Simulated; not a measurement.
# FeSb2: magnetic states, part 2 of 4

The task, for FeSb2: see how the held total moment moves the results.

DFT PBE, scalar-relativistic, plane waves, PAW.

### 5 Held total moment set to 2.5 μB

input.yaml

```yaml
crystal:
  lattice:
    - [5.8328, 0.0, 0.0]
    - [0.0, 6.5376, 0.0]
    - [0.0, 0.0, 3.1973]
  atoms:
    - { symbol: Fe, position: [0.0, 0.0, 0.0] }
    - { symbol: Fe, position: [0.5, 0.5, 0.5] }
    - { symbol: Sb, position: [0.1875, 0.3579, 0.0027] }
    - { symbol: Sb, position: [0.8125, 0.6421, 0.0027] }
    - { symbol: Sb, position: [0.3125, 0.8579, 0.5027] }
    - { symbol: Sb, position: [0.6875, 0.1421, 0.5027] }
basis:
  ecutwfc: 420
kpoints:
  mp_grid: { grid: [6, 6, 12] }
hamiltonian:
  xc: pbe
scf:
  occupations: { method: gaussian, width: 0.1 }
  lower_state_search: "off"
output:
  forces: true
  stress: true
  eigenvalues: true
magnetization:
  spin_polarized: true
  initial_magnetization: 2.5
  spin_locking: { lock_magnetization: hard }
```

Launch:

```console
$ dft run input.yaml --threads 1 --pin off --max-ram 2560MiB --backend cpu --events-out ev --progress --plain --runs-dir out
```

The log of the run:

```text
[... 45 lines left out ...]
SCF 1 converged in 15 iterations: F = -34898.872373 eV  dr2 = 1.02e-8
SCF converged after 15 iterations
Stability checked in part: among states of this total moment the steps that led to this state did not find it unstable. No probe was made; neither looks for a lower state of another moment (fixed_total_moment; see scf.lower_state_search)
an eigenvalue changed by more than its tolerance at an iteration that met the thresholds in force, so the SCF went on 1 time: the last check found none over its tolerance
Magnetization: 2.5000 μB (47.2500 up, 44.7500 down)
Absolute magnetization: 3.2466 μB (∫|ρ↑−ρ↓|, with the PAW one-centre terms)
Spin contamination: 0.1370 ħ² per cell (⟨S²⟩ above its minimum at these occupations)
Per-site moments (μB) at R_I (Å): [(1.4010456829077111, 1.0654038812772693), (1.401045682907711, 1.065403881277269), (-0.03143405811632498, 1.0654038812772693), (-0.03143405811632501, 1.0654038812772693), (-0.03143405811632519, 1.065403881277269), (-0.03143405811632474, 1.0654038812772693)]
Free energy (F): -34898.872373 eV
Harris-Foulkes:  -34898.872373 eV  (|F-HF|=8.40e-9)
Internal energy: -34898.841820 eV  (E = F + TS)
E sigma→0 (E₀):  -34898.857097 eV
Entropy (-TS):   -0.030553 eV (-5.092 meV/atom)
Fermi energy:    13.790301 (↑ 14.026863, ↓ 13.553740) eV
--- Per-component energies (eV) ---
  E_band       = -1017.606231
  E_kinetic    = 1540.001635
  E_local      = -11017.365083  (includes V_loc(G=0)·N_el)
  E_nonlocal   = 1892.156994
  E_hartree    = 4924.343446
  E_xc         = -792.342208
  E_vxc        = -692.811947  (∫ρ·V_xc dr)
  E_paw        = -21041.309741  (= ΣΔE_a)
  E_vpaw       = -2588.268327  (= ΣTr[D̂ρ^β])
  E_aug_tail   = 0.001650  (compensation charges beyond the density's cutoff)
  E_ewald      = -10404.328513
  E_smearing   = -0.030553  (= −TS)
  E_closure    = 0.000000  (closes the sum)
  Σ components = -34898.872373   (vs F -34898.872373, Δ=0.00e0)
--- Forces (eV/Å), atoms counted from 1 ---
  atom   1  Fe     0.00000000    -0.00000000     0.04712177
  atom   2  Fe     0.00000000    -0.00000000     0.04712177
  atom   3  Sb     0.40699878    -0.06319606    -0.02356082
  atom   4  Sb    -0.40699878     0.06319606    -0.02356082
  atom   5  Sb    -0.40699878    -0.06319606    -0.02356082
  atom   6  Sb     0.40699878     0.06319606    -0.02356082
  max |Σ_I F_I| component: 2.45e-7 eV/Å
--- Stress (GPa, compression-positive) ---
        1.546433      -0.000000      -0.000000
       -0.000000       2.513945      -0.000000
       -0.000000      -0.000000       3.426646
  P = ⅓ Tr σ = 2.4957 GPa (24.957 kbar)
--- Band table (eV; the first three rows and the last of 224) ---
  k-point 0 ↑: bands = ["-73.7458", "-73.7458", "-39.9656", "-39.9655", "-39.8486", "-39.8484", "-39.6707", "-39.6706", "-15.3490", "-15.3407", "-15.2483", "-15.2451", "-15.2432", "-15.2250", "-15.1883", "-15.1813", "-15.1757", "-15.1752", "-15.1675", "-15.1622", "-15.1432", "-15.1426", "-15.1360", "-15.1258", "-15.1257", "-15.1060", "-15.0954", "-15.0767", "0.9570", "3.5596", "4.0421", "4.4700", "7.6427", "8.6912", "9.8941", "10.2757", "10.6406", "10.9783", "11.4350", "11.8865", "11.9195", "11.9982", "12.2105", "12.2269", "12.2798", "12.4057", "13.9548", "15.5758", "17.2766", "17.3975", "17.9458", "18.2933", "19.1973", "19.3382", "19.6797", "20.5026", "21.1954"]
  k-point 1 ↑: bands = ["-73.7458", "-73.7457", "-39.9666", "-39.9666", "-39.8485", "-39.8483", "-39.6706", "-39.6705", "-15.3432", "-15.3353", "-15.2459", "-15.2402", "-15.2369", "-15.2283", "-15.1903", "-15.1843", "-15.1743", "-15.1721", "-15.1647", "-15.1622", "-15.1460", "-15.1451", "-15.1386", "-15.1291", "-15.1249", "-15.1057", "-15.0945", "-15.0767", "1.0588", "3.6457", "4.1306", "4.5526", "7.7552", "8.7743", "9.9222", "10.3515", "10.6630", "11.0219", "11.3943", "11.8893", "11.9284", "12.0155", "12.1942", "12.2001", "12.2481", "12.3974", "13.9144", "14.8134", "16.9746", "17.2858", "17.7835", "18.0443", "18.4446", "18.5943", "19.3577", "20.8414", "21.5484"]
  k-point 2 ↑: bands = ["-73.7456", "-73.7456", "-39.9696", "-39.9695", "-39.8482", "-39.8481", "-39.6703", "-39.6702", "-15.3283", "-15.3214", "-15.2529", "-15.2372", "-15.2182", "-15.2148", "-15.1957", "-15.1910", "-15.1717", "-15.1629", "-15.1625", "-15.1568", "-15.1531", "-15.1514", "-15.1454", "-15.1380", "-15.1225", "-15.1053", "-15.0922", "-15.0768", "1.3627", "3.8954", "4.3931", "4.7962", "8.0880", "9.0126", "9.9841", "10.5513", "10.7117", "11.1238", "11.1547", "11.8560", "11.8906", "12.0562", "12.1219", "12.1612", "12.2060", "12.3584", "13.3395", "14.1320", "15.6533", "16.2851", "16.8497", "17.5205", "17.9530", "18.2784", "19.6181", "19.6249", "21.5741"]
  k-point 111 ↓: bands = ["-72.1768", "-72.1768", "-38.3686", "-38.3686", "-38.3270", "-38.3270", "-38.2059", "-38.2059", "-15.2888", "-15.2887", "-15.2773", "-15.2770", "-15.2278", "-15.2273", "-15.1973", "-15.1970", "-15.1860", "-15.1858", "-15.1732", "-15.1726", "-15.1297", "-15.1294", "-15.1225", "-15.1225", "-15.1131", "-15.1131", "-15.0967", "-15.0966", "4.5617", "4.5618", "5.9448", "5.9449", "8.2745", "8.2747", "8.4632", "8.4690", "11.5580", "11.5595", "11.6463", "11.6681", "12.6948", "12.7121", "12.9670", "12.9751", "13.6989", "13.7279", "14.5650", "14.5674", "15.6669", "15.6900", "16.4609", "16.4737", "16.9720", "16.9812", "18.8140", "18.8205", "19.0305"]
```

It took 3.8 min on 1 thread of Intel Xeon Platinum 8259CL at 2.50GHz (Skylake/Cascade Lake), shared host; peak memory 1.2 GiB.

Read-out: -5816.4762 eV/atom at zero smearing, pressure 2.50 GPa, largest force 0.413 eV/Å and no gap on the mesh. Site moments in spheres: Fe +1.40 (×2) μB; cell moment 2.50 μB.

### 6 Held total moment: 3.75 μB

Changes to input.yaml since step 5:

```diff
@@ -27,3 +27,3 @@
   spin_polarized: true
-  initial_magnetization: 2.5
+  initial_magnetization: 3.75
   spin_locking: { lock_magnetization: hard }
```

Launch:

```console
$ dft run input.yaml --threads 1 --pin off --max-ram 2560MiB --backend cpu --events-out ev --progress --plain --runs-dir out
```

The log of the run:

```text
Warning: output.stress: scf.convergence.dr2_threshold = 1e-7 eV (the SCF's general default) is looser than the 6e-10 eV advised for a printed stress (1e-10 eV for each atom of the cell: 6). What an SCF threshold leaves in a stress goes as its square root, and in the free energy as the threshold itself, and one threshold admits the most on a small cell: of the crystals measured, under no hybrid functional and no lock of the moments, on runs that ended without the residual-converged pass, on stresses that held no estimate of that error, the worst erred by over 100 MPa in a component at 1e-7 eV an atom and by under 5 at 1e-10. Set scf.convergence.dr2_threshold to 6e-10 eV or tighter. The threshold is an SCF's pass mark: one that does not reach it within its budget of iterations ends unconverged, or closes short of it on a stop that the run arms, and scf.convergence.dr2_threshold's page says what that costs each kind of run
Warning: RAYON_NUM_THREADS=1 ignored (pool sized by the plan → 1); use --threads N
Engine: dft, x86_64-unknown-linux-gnu
Pseudopotentials: kind: paw
Pseudopotential: Fe, paw, valence charge 16, recommended cutoff 420 eV (normal), Fe.paw
Pseudopotential: Sb, paw, valence charge 15, recommended cutoff 420 eV (normal), Sb.paw
Functional definition: PBE
  parameter kappa = 0.804
  parameter beta = 0.06672455060314922
  exchange = pbe_x(kappa = kappa, mu = beta*pi^2/3)
  correlation = pbe_c(beta = beta)
Crystal: 6 atoms, lattice volume = 121.921 Å³
Basis set: ecut = 420 eV, 2389 PW (Γ), exchange–correlation on 80×90×48 points (8 copies of the dense FFT grid, shifted against one another)
Bands: 58, of which v1, the nominal top of the filled ones, is band 46 counted from 1 (45 counted from 0)
Symmetry: 4 space group operations
Space group: Pnn2 (ITA 34), of the structure as read, at distance tolerance 5.0e-5 Å
Magnetic group: BNS 34.156 (UNI 254), of the structure as read, at distance tolerance 5.0e-5 Å
k-points: 112 of 432 (time reversal used)
Non-local potential: Fe, projectors of the file, l = 0: 3, l = 1: 2, l = 2: 3, l = 3: 1
Non-local potential: Sb, projectors of the file, l = 0: 2, l = 1: 2, l = 2: 2, l = 3: 2
PAW form: soft (Blöchl's): semilocal exchange-correlation on the pseudo side does not see the compensation charge
PAW one-centre angular grid: Fe, 590 points (default); XC on 64 Gauss nodes
PAW one-centre angular grid: Sb, 590 points (default); XC on 64 Gauss nodes
Initial density: superposition of atomic densities (chi_scale 0.1, normalization cell)
Starting moments: Σ|m| = 3.75 μB on 6 of 6 sites
Initial wavefunctions: pseudopotential atomic-orbital guess
Functional: x = pbe(κ = 0.804, μ = 0.2195149727645171), c = pbe(β = 0.06672455060314922)
SCF iter   1: F=—  HF=-34903.003119 eV  |F-HF|=—  |Δ(HF+E_count)|=         —  Δρ=1.09e-1 (↑1.09e-1 ↓8.42e-2)  dr2=5.92e1  dr2_m=1.28e0  M=3.750 μB ∫|m|=3.750 μB  β_m=0.30  ethr=3.10e-3  ⟨swp⟩=7.6  Hψ=51112  notcnv=0  defer=66
preconditioner: auto → Kerker (q_TF=auto, 2.603 Å⁻¹)  [metal: Δε(μ)=0.011 eV  Ē_g=20.341 eV  σ=0.100 eV  W_gap=0.06  n_scr=38 (ndim 8)  ℏωp=29.3 eV  f_vac=0.000  D(μ)=3.95/eV (n_scr^D=30)]
spin=Collinear: Kerker preconditioning applied to the charge; magnetization (m = ρ↑ − ρ↓) channel mixes plain (no charge-response kernel on spin).
SCF iter   2: F=—  HF=-34900.685163 eV  |F-HF|=—  |Δ(HF+E_count)|=    2.32e0  Δρ=1.22e-1 (↑5.19e-2 ↓1.22e-1)  dr2=2.15e1  dr2_m=2.54e0  M=3.750 μB ∫|m|=3.750 μB  β_m=0.24  ethr=3.10e-3  ⟨swp⟩=3.2  Hψ=29267  notcnv=0  defer=1010
SCF iter   3: F=—  HF=-34898.572793 eV  |F-HF|=—  |Δ(HF+E_count)|=    2.11e0  Δρ=4.56e-2 (↑3.83e-2 ↓4.56e-2)  dr2=2.39e0  dr2_m=1.65e0  M=3.750 μB ∫|m|=3.751 μB  β_m=0.11  ethr=3.10e-3  ⟨swp⟩=2.8  Hψ=27235  notcnv=0  defer=929
SCF iter   4: F=—  HF=-34898.493887 eV  |F-HF|=—  |Δ(HF+E_count)|=   7.89e-2  Δρ=4.06e-2 (↑3.02e-2 ↓4.06e-2)  dr2=1.42e0  dr2_m=1.18e0  M=3.750 μB ∫|m|=3.760 μB  β_m=0.34  ethr=2.60e-3  ⟨swp⟩=2.0  Hψ=15473  notcnv=0  defer=943
SCF iter   5: F=—  HF=-34898.530258 eV  |F-HF|=—  |Δ(HF+E_count)|=   3.64e-2  Δρ=2.57e-2 (↑1.24e-2 ↓2.57e-2)  dr2=4.65e-1  dr2_m=2.84e-1  M=3.750 μB ∫|m|=3.951 μB  β_m=0.49  ethr=1.54e-3  ⟨swp⟩=2.1  Hψ=15762  notcnv=0  defer=951
SCF iter   6: F=—  HF=-34898.488791 eV  |F-HF|=—  |Δ(HF+E_count)|=   4.15e-2  Δρ=6.04e-3 (↑2.19e-3 ↓6.04e-3)  dr2=1.55e-2  dr2_m=1.59e-2  M=3.750 μB ∫|m|=4.358 μB  β_m=0.74  ethr=5.06e-4  ⟨swp⟩=2.3  Hψ=26781  notcnv=0  defer=899
SCF iter   7: F=—  HF=-34898.495464 eV  |F-HF|=—  |Δ(HF+E_count)|=   6.67e-3  Δρ=1.60e-3 (↑6.96e-4 ↓1.60e-3)  dr2=1.60e-3  dr2_m=1.11e-3  M=3.750 μB ∫|m|=4.289 μB  β_m=0.87  ethr=1.68e-5  ⟨swp⟩=2.0  Hψ=20096  notcnv=0  defer=899
SCF iter   8: F=—  HF=-34898.496474 eV  |F-HF|=—  |Δ(HF+E_count)|=   1.01e-3  Δρ=5.68e-4 (↑2.91e-4 ↓5.68e-4)  dr2=4.95e-4  dr2_m=1.00e-4  M=3.750 μB ∫|m|=4.268 μB  β_m=0.94  ethr=1.73e-6  ⟨swp⟩=2.0  Hψ=18681  notcnv=0  defer=899
SCF iter   9: F=—  HF=-34898.496665 eV  |F-HF|=—  |Δ(HF+E_count)|=   1.91e-4  Δρ=3.03e-4 (↑1.29e-4 ↓3.03e-4)  dr2=1.41e-4  dr2_m=1.36e-5  M=3.750 μB ∫|m|=4.271 μB  β_m=0.91  ethr=5.38e-7  ⟨swp⟩=2.0  Hψ=21761  notcnv=0  defer=899
SCF iter  10: F=—  HF=-34898.496656 eV  |F-HF|=—  |Δ(HF+E_count)|=   9.31e-6  Δρ=5.16e-5 (↑5.16e-5 ↓5.05e-5)  dr2=6.37e-6  dr2_m=1.21e-6  M=3.750 μB ∫|m|=4.272 μB  β_m=0.95  ethr=1.53e-7  ⟨swp⟩=2.0  Hψ=14329  notcnv=0  defer=899
SCF iter  11: F=—  HF=-34898.496651 eV  |F-HF|=—  |Δ(HF+E_count)|=   4.78e-6  Δρ=1.32e-5 (↑7.94e-6 ↓1.32e-5)  dr2=3.47e-7  dr2_m=4.24e-8  M=3.750 μB ∫|m|=4.273 μB  β_m=0.96  ethr=6.92e-9  ⟨swp⟩=2.1  Hψ=15572  notcnv=0  defer=899
SCF iter  12: F=—  HF=-34898.496651 eV  |F-HF|=—  |Δ(HF+E_count)|=   2.58e-8  Δρ=1.15e-5 (↑1.00e-5 ↓1.15e-5)  dr2=5.92e-7  dr2_m=1.33e-9  M=3.750 μB ∫|m|=4.273 μB  β_m=0.96  ethr=1.09e-10  ⟨swp⟩=11.5  Hψ=55542  notcnv=0
iter 13 met the thresholds in force, and the SCF goes on: an eigenvalue changes by 1.15 meV, over its tolerance of 0.50 meV (output.eigenvalues, Limitations)
SCF iter  13: F=-34898.496651 eV  HF=-34898.496651 eV  |F-HF|=7.30e-8  |Δ(HF+E_count)|=   4.29e-8  Δρ=4.40e-6 (↑3.61e-6 ↓4.40e-6)  dr2=8.14e-8  dr2_m=8.11e-10  M=3.750 μB ∫|m|=4.273 μB  β_m=0.98  ethr=1.09e-10  ⟨swp⟩=2.3  Hψ=36695  notcnv=0
SCF iter  14: F=-34898.496651 eV  HF=-34898.496651 eV  |F-HF|=6.84e-10  |Δ(HF+E_count)|=   7.36e-9  Δρ=6.60e-7 (↑4.69e-7 ↓6.60e-7)  dr2=1.37e-9  dr2_m=2.92e-11  M=3.750 μB ∫|m|=4.273 μB  ethr=8.85e-11  ⟨swp⟩=2.0  Hψ=36556  notcnv=0
SCF 1 converged in 14 iterations: F = -34898.496651 eV  dr2 = 1.37e-9
SCF converged after 14 iterations
Stability checked in part: among states of this total moment the steps that led to this state did not find it unstable. No probe was made; neither looks for a lower state of another moment (fixed_total_moment; see scf.lower_state_search)
an eigenvalue changed by more than its tolerance at an iteration that met the thresholds in force, so the SCF went on 1 time: the last check found none over its tolerance
Magnetization: 3.7500 μB (47.8750 up, 44.1250 down)
Absolute magnetization: 4.2775 μB (∫|ρ↑−ρ↓|, with the PAW one-centre terms)
Spin contamination: 0.1840 ħ² per cell (⟨S²⟩ above its minimum at these occupations)
Per-site moments (μB) at R_I (Å): [(1.9122421356697366, 1.0654038812772693), (1.9122421356697366, 1.065403881277269), (-0.010138084264793975, 1.0654038812772693), (-0.010138084264794185, 1.0654038812772693), (-0.01013808426479428, 1.065403881277269), (-0.010138084264793961, 1.0654038812772693)]
Free energy (F): -34898.496651 eV
Harris-Foulkes:  -34898.496651 eV  (|F-HF|=6.84e-10)
Internal energy: -34898.473192 eV  (E = F + TS)
E sigma→0 (E₀):  -34898.484921 eV
Entropy (-TS):   -0.023459 eV (-3.910 meV/atom)
Fermi energy:    13.855059 (↑ 14.215570, ↓ 13.494548) eV
--- Per-component energies (eV) ---
  E_band       = -1018.765314
  E_kinetic    = 1539.188697
  E_local      = -11016.199812  (includes V_loc(G=0)·N_el)
  E_nonlocal   = 1894.442933
  E_hartree    = 4922.784368
  E_xc         = -792.404542
  E_vxc        = -692.844012  (∫ρ·V_xc dr)
  E_paw        = -21041.957973  (= ΣΔE_a)
  E_vpaw       = -2588.920569  (= ΣTr[D̂ρ^β])
  E_aug_tail   = 0.001650  (compensation charges beyond the density's cutoff)
  E_ewald      = -10404.328513
  E_smearing   = -0.023459  (= −TS)
  E_closure    = -0.000000  (closes the sum)
  Σ components = -34898.496651   (vs F -34898.496651, Δ=0.00e0)
--- Forces (eV/Å), atoms counted from 1 ---
  atom   1  Fe     0.00000000    -0.00000000     0.04707032
  atom   2  Fe    -0.00000000    -0.00000000     0.04707032
  atom   3  Sb     0.40106132    -0.06681186    -0.02353509
  atom   4  Sb    -0.40106132     0.06681186    -0.02353509
  atom   5  Sb    -0.40106132    -0.06681186    -0.02353509
  atom   6  Sb     0.40106132     0.06681186    -0.02353509
  max |Σ_I F_I| component: 2.83e-7 eV/Å
--- Stress (GPa, compression-positive) ---
        4.891227      -0.000000      -0.000000
       -0.000000       6.335040      -0.000000
       -0.000000      -0.000000       5.127426
  P = ⅓ Tr σ = 5.4512 GPa (54.512 kbar)
--- Band table (eV; the first three rows and the last of 224) ---
  k-point 0 ↑: bands = ["-74.1512", "-74.1512", "-40.3447", "-40.3446", "-40.3210", "-40.3209", "-40.0194", "-40.0193", "-15.2893", "-15.2811", "-15.1843", "-15.1814", "-15.1805", "-15.1632", "-15.1259", "-15.1238", "-15.1212", "-15.1196", "-15.1137", "-15.1105", "-15.0827", "-15.0825", "-15.0762", "-15.0738", "-15.0654", "-15.0541", "-15.0453", "-15.0264", "0.9506", "3.5581", "4.0476", "4.4756", "7.5841", "8.6112", "9.8699", "10.0894", "10.6230", "10.7472", "11.1758", "11.6007", "11.6614", "11.6860", "11.8426", "11.9051", "11.9243", "12.0115", "13.6641", "15.5717", "17.1384", "17.3837", "17.9508", "18.3081", "19.1674", "19.3113", "19.6533", "20.4755", "21.1084", "22.6594"]
  k-point 1 ↑: bands = ["-74.1512", "-74.1511", "-40.3446", "-40.3445", "-40.3220", "-40.3220", "-40.0193", "-40.0192", "-15.2838", "-15.2760", "-15.1841", "-15.1763", "-15.1724", "-15.1665", "-15.1280", "-15.1251", "-15.1197", "-15.1177", "-15.1106", "-15.1104", "-15.0856", "-15.0851", "-15.0789", "-15.0728", "-15.0690", "-15.0537", "-15.0442", "-15.0264", "1.0525", "3.6442", "4.1358", "4.5576", "7.6968", "8.6923", "9.8859", "10.1578", "10.6244", "10.7940", "11.1468", "11.6245", "11.6683", "11.7231", "11.8126", "11.8915", "11.9141", "12.0024", "13.6326", "14.7849", "16.8946", "17.2694", "17.7355", "18.0467", "18.4082", "18.5604", "19.3296", "20.7556", "21.5272", "22.4474"]
  k-point 2 ↑: bands = ["-74.1510", "-74.1510", "-40.3444", "-40.3443", "-40.3249", "-40.3248", "-40.0190", "-40.0190", "-15.2698", "-15.2629", "-15.1912", "-15.1754", "-15.1551", "-15.1506", "-15.1335", "-15.1304", "-15.1176", "-15.1102", "-15.1076", "-15.1017", "-15.0930", "-15.0918", "-15.0859", "-15.0780", "-15.0701", "-15.0531", "-15.0417", "-15.0264", "1.3566", "3.8938", "4.3971", "4.7995", "8.0299", "8.9247", "9.9138", "10.3330", "10.6177", "10.9379", "10.9381", "11.6014", "11.6642", "11.7201", "11.8527", "11.8654", "11.9303", "11.9633", "13.1817", "13.9164", "15.6343", "16.2320", "16.7928", "17.3988", "17.9237", "18.2724", "19.5375", "19.5875", "21.5204", "22.4502"]
  k-point 111 ↓: bands = ["-72.0022", "-72.0022", "-38.1623", "-38.1623", "-38.1481", "-38.1481", "-38.0921", "-38.0921", "-15.2208", "-15.2207", "-15.2067", "-15.2065", "-15.1572", "-15.1566", "-15.1321", "-15.1319", "-15.1206", "-15.1205", "-15.1122", "-15.1116", "-15.0623", "-15.0623", "-15.0566", "-15.0564", "-15.0498", "-15.0497", "-15.0394", "-15.0393", "4.6084", "4.6085", "5.9766", "5.9767", "8.3307", "8.3308", "8.4898", "8.4958", "11.6268", "11.6281", "11.7162", "11.7380", "12.7671", "12.7845", "13.0902", "13.0985", "13.7860", "13.8151", "14.6429", "14.6453", "15.7588", "15.7814", "16.5412", "16.5535", "17.0634", "17.0728", "18.8736", "18.8804", "19.0665", "19.0689"]
```

Wall time 4.1 min (1 thread of Intel Xeon Platinum 8259CL at 2.50GHz (Skylake/Cascade Lake), shared host); peak memory 1.2 GiB.

Result: -5816.4142 eV/atom at zero smearing, pressure 5.45 GPa, largest force 0.407 eV/Å and no gap on the mesh. Site moments in spheres: Fe +1.91 (×2) μB; cell moment 3.75 μB.

(Continued in part 3 of 4.)
